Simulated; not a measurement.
# InGaP2: normal modes and further scans, part 2 of 2

Aim: for InGaP2, get the zone-centre phonons and trace the energy along mode 4.

DFT r2SCAN, scalar-relativistic, plane waves, PAW. Earlier steps stand in the parts before.

### Step 11. At x = 0.060 Å

The input, input.yaml:

```yaml
crystal:
  lattice:
    - [2.0273717651, 1.1705036343, 6.6343427726]
    - [-2.0273717651, 1.1705036343, 6.6343427726]
    - [0.0, -2.3410072687, 6.6343427726]
  atoms:
    - { symbol: In, position: [0.4886971679, 0.5033417682, 0.5087020639] }
    - { symbol: Ga, position: [0.0167234481, -0.0042033535, -0.0118630946] }
    - { symbol: P, position: [0.1103347345, 0.1220509217, 0.1263393438] }
    - { symbol: P, position: [0.6448607675, 0.6259648155, 0.619048417] }
basis:
  ecutwfc: 500
kpoints:
  mp_grid: { grid: [12, 12, 12] }
hamiltonian:
  xc: r2scan
scf:
  occupations: { method: gaussian, width: 0.05 }
output:
  forces: true
  stress: true
  eigenvalues: true
```

The run is started by

```console
> dft run input.yaml --threads 2 --pin off --max-ram 5120MiB --backend cpu --events-out ev --progress --plain --runs-dir out
```

Output, shortened:

```text
Warning: RAYON_NUM_THREADS=2 ignored (pool sized by the plan → 2); use --threads N
[...]
Pseudopotentials: kind: paw
Pseudopotential: In, paw, valence charge 13, recommended cutoff 500 eV (meta_gga), In.paw
Pseudopotential: Ga, paw, valence charge 13, recommended cutoff 500 eV (meta_gga), Ga.paw
Pseudopotential: P, paw, valence charge 5, recommended cutoff 500 eV (meta_gga), P.paw
Functional definition: r2SCAN
[...]
Crystal: 4 atoms, lattice volume = 94.462 Å³
Basis set: ecut = 500 eV, 2437 PW (Γ), FFT grids on a1−a3, a2−a3, a3, exchange–correlation on 120×120×216 points (64 copies of the dense FFT grid, shifted against one another)
Bands: 22, of which v1, the nominal top of the filled ones, is band 18 counted from 1 (17 counted from 0)
Symmetry: 1 space group operations
Space group: P1 (ITA 1), of the structure as read, at distance tolerance 4.6e-5 Å
k-points: 868 of 1728 (time reversal used)
[...]
SCF iter   1: F=—  HF=-10922.025212 eV  |F-HF|=—  |Δ(HF+E_count)|=         —  Δρ=7.69e-3  dr2=3.95e-2  dr2_τ=1.67e-2  ethr=1.77e-3  ⟨swp⟩=6.3  Hψ=101717  notcnv=0
[...]
SCF iter   7: F=-10922.036143 eV  HF=-10922.036143 eV  |F-HF|=7.04e-9  |Δ(HF+E_count)|=   1.54e-7  Δρ=5.39e-6  dr2=3.19e-8  dr2_τ=2.07e-9  ethr=2.78e-10  ⟨swp⟩=8.4  Hψ=104194  notcnv=0
[...]
SCF converged after 7 iterations
Free energy (F): -10922.036143 eV
[...]
E sigma→0 (E₀):  -10922.036143 eV
Fermi energy:    6.935138 eV
[...]
--- Forces (eV/Å), atoms counted from 1 ---
  atom   1  In     0.06028771     0.06134739     0.04109456
  atom   2  Ga    -0.05382887    -0.05329859     0.05417140
  atom   3  P      0.01431236     0.01352045    -0.03939656
  atom   4  P     -0.02077058    -0.02156854    -0.05588425
[...]
--- Stress (GPa, compression-positive) ---
       -2.030752      -0.083076       0.071716
       -0.083076      -1.888150       0.081529
        0.071716       0.081529      -1.959237
  P = ⅓ Tr σ = -1.9594 GPa (-19.594 kbar)
--- Band table (eV; the first three rows and the last of 868) ---
[... band rows left out ...]
[...]
```

It took 2.3 min on 2 threads of Oxide Virtual Turin-like (Zen 5), shared host; peak memory 2.1 GiB.

### Step 12. x = -0.030 Å

The input, input.yaml:

```yaml
crystal:
  lattice:
    - [2.0273717651, 1.1705036343, 6.6343427726]
    - [-2.0273717651, 1.1705036343, 6.6343427726]
    - [0.0, -2.3410072687, 6.6343427726]
  atoms:
    - { symbol: In, position: [0.5060219161, 0.4986996159, 0.496019468] }
    - { symbol: Ga, position: [-0.0080332241, 0.0024301768, 0.0062600473] }
    - { symbol: P, position: [0.1241951327, 0.1183370392, 0.1161928281] }
    - { symbol: P, position: [0.6225066163, 0.6319545923, 0.6354127915] }
basis:
  ecutwfc: 500
kpoints:
  mp_grid: { grid: [12, 12, 12] }
hamiltonian:
  xc: r2scan
scf:
  occupations: { method: gaussian, width: 0.05 }
output:
  forces: true
  stress: true
  eigenvalues: true
```

The run is started by

```console
> dft run input.yaml --threads 2 --pin off --max-ram 5120MiB --backend cpu --events-out ev --progress --plain --runs-dir out
```

Output, shortened:

```text
Warning: RAYON_NUM_THREADS=2 ignored (pool sized by the plan → 2); use --threads N
[...]
Pseudopotentials: kind: paw
Pseudopotential: In, paw, valence charge 13, recommended cutoff 500 eV (meta_gga), In.paw
Pseudopotential: Ga, paw, valence charge 13, recommended cutoff 500 eV (meta_gga), Ga.paw
Pseudopotential: P, paw, valence charge 5, recommended cutoff 500 eV (meta_gga), P.paw
Functional definition: r2SCAN
[...]
Crystal: 4 atoms, lattice volume = 94.462 Å³
Basis set: ecut = 500 eV, 2437 PW (Γ), FFT grids on a1−a3, a2−a3, a3, exchange–correlation on 120×120×216 points (64 copies of the dense FFT grid, shifted against one another)
Bands: 22, of which v1, the nominal top of the filled ones, is band 18 counted from 1 (17 counted from 0)
Symmetry: 1 space group operations
Space group: P1 (ITA 1), of the structure as read, at distance tolerance 4.6e-5 Å
k-points: 868 of 1728 (time reversal used)
[...]
SCF iter   1: F=—  HF=-10922.029082 eV  |F-HF|=—  |Δ(HF+E_count)|=         —  Δρ=7.70e-3  dr2=3.96e-2  dr2_τ=1.67e-2  ethr=1.77e-3  ⟨swp⟩=6.3  Hψ=101375  notcnv=0
[...]
SCF iter   7: F=-10922.040051 eV  HF=-10922.040051 eV  |F-HF|=6.87e-9  |Δ(HF+E_count)|=   1.52e-7  Δρ=5.39e-6  dr2=3.20e-8  dr2_τ=2.09e-9  ethr=2.78e-10  ⟨swp⟩=8.4  Hψ=103974  notcnv=0
[...]
SCF converged after 7 iterations
Free energy (F): -10922.040051 eV
[...]
E sigma→0 (E₀):  -10922.040051 eV
Fermi energy:    6.935225 eV
[...]
--- Forces (eV/Å), atoms counted from 1 ---
  atom   1  In    -0.03087963    -0.03061493     0.03429912
  atom   2  Ga     0.02645502     0.02658725     0.04779636
  atom   3  P     -0.00647943    -0.00667851    -0.03167479
  atom   4  P      0.01090346     0.01070587    -0.05043787
[...]
--- Stress (GPa, compression-positive) ---
       -1.919776       0.032699      -0.043167
        0.032699      -1.991051      -0.040715
       -0.043167      -0.040715      -1.917768
  P = ⅓ Tr σ = -1.9429 GPa (-19.429 kbar)
--- Band table (eV; the first three rows and the last of 868) ---
[... band rows left out ...]
[...]
```

Run time: 2.4 min. Hardware: 2 threads of Oxide Virtual Turin-like (Zen 5), shared host; peak memory 2.1 GiB.

### Step 13. Results of the scan

Collected from the runs (energy zero: the undisturbed cell):

```tsv
x (Å)	ΔE (meV/cell)	force along the mode (eV/Å)	pressure (GPa)	gap on the mesh (eV)
-0.120	21.1	0.355	-2.0	0.95
-0.090	11.8	0.264	-2.0	0.95
-0.060	5.2	0.175	-2.0	0.95
-0.030	1.3	0.087	-1.9	0.95
0.000	0.0	0.000	-1.9	0.95
0.030	1.3	-0.087	-1.9	0.94
0.060	5.2	-0.174	-2.0	0.94
0.090	11.8	-0.262	-2.0	0.94
0.120	21.0	-0.352	-2.0	0.94
```

### Step 14. Outcome

This closing draws on all 2 parts.

```
                                                               quantity                  value
                                                                  modes  12 from 0 to 343 cm⁻¹
                   harmonic wavenumber of the mode (frozen normal mode)                70 cm⁻¹
the same from the force at an amplitude of 0.030 Å (frozen normal mode)                70 cm⁻¹
```

What this shows: Normal modes: the cell is stable against its own zone-centre modes, which says nothing of other wave vectors. Frozen normal mode: the force at the smallest amplitude gives 70 cm⁻¹ against 70 cm⁻¹ from the phonon run, so the curve is close to a parabola there. No sampled point lies below the undisturbed cell. The gap on the mesh stays between 0.94 and 0.95 eV.

Spin-orbit coupling is left out, though the cell holds In; it can move the gap.
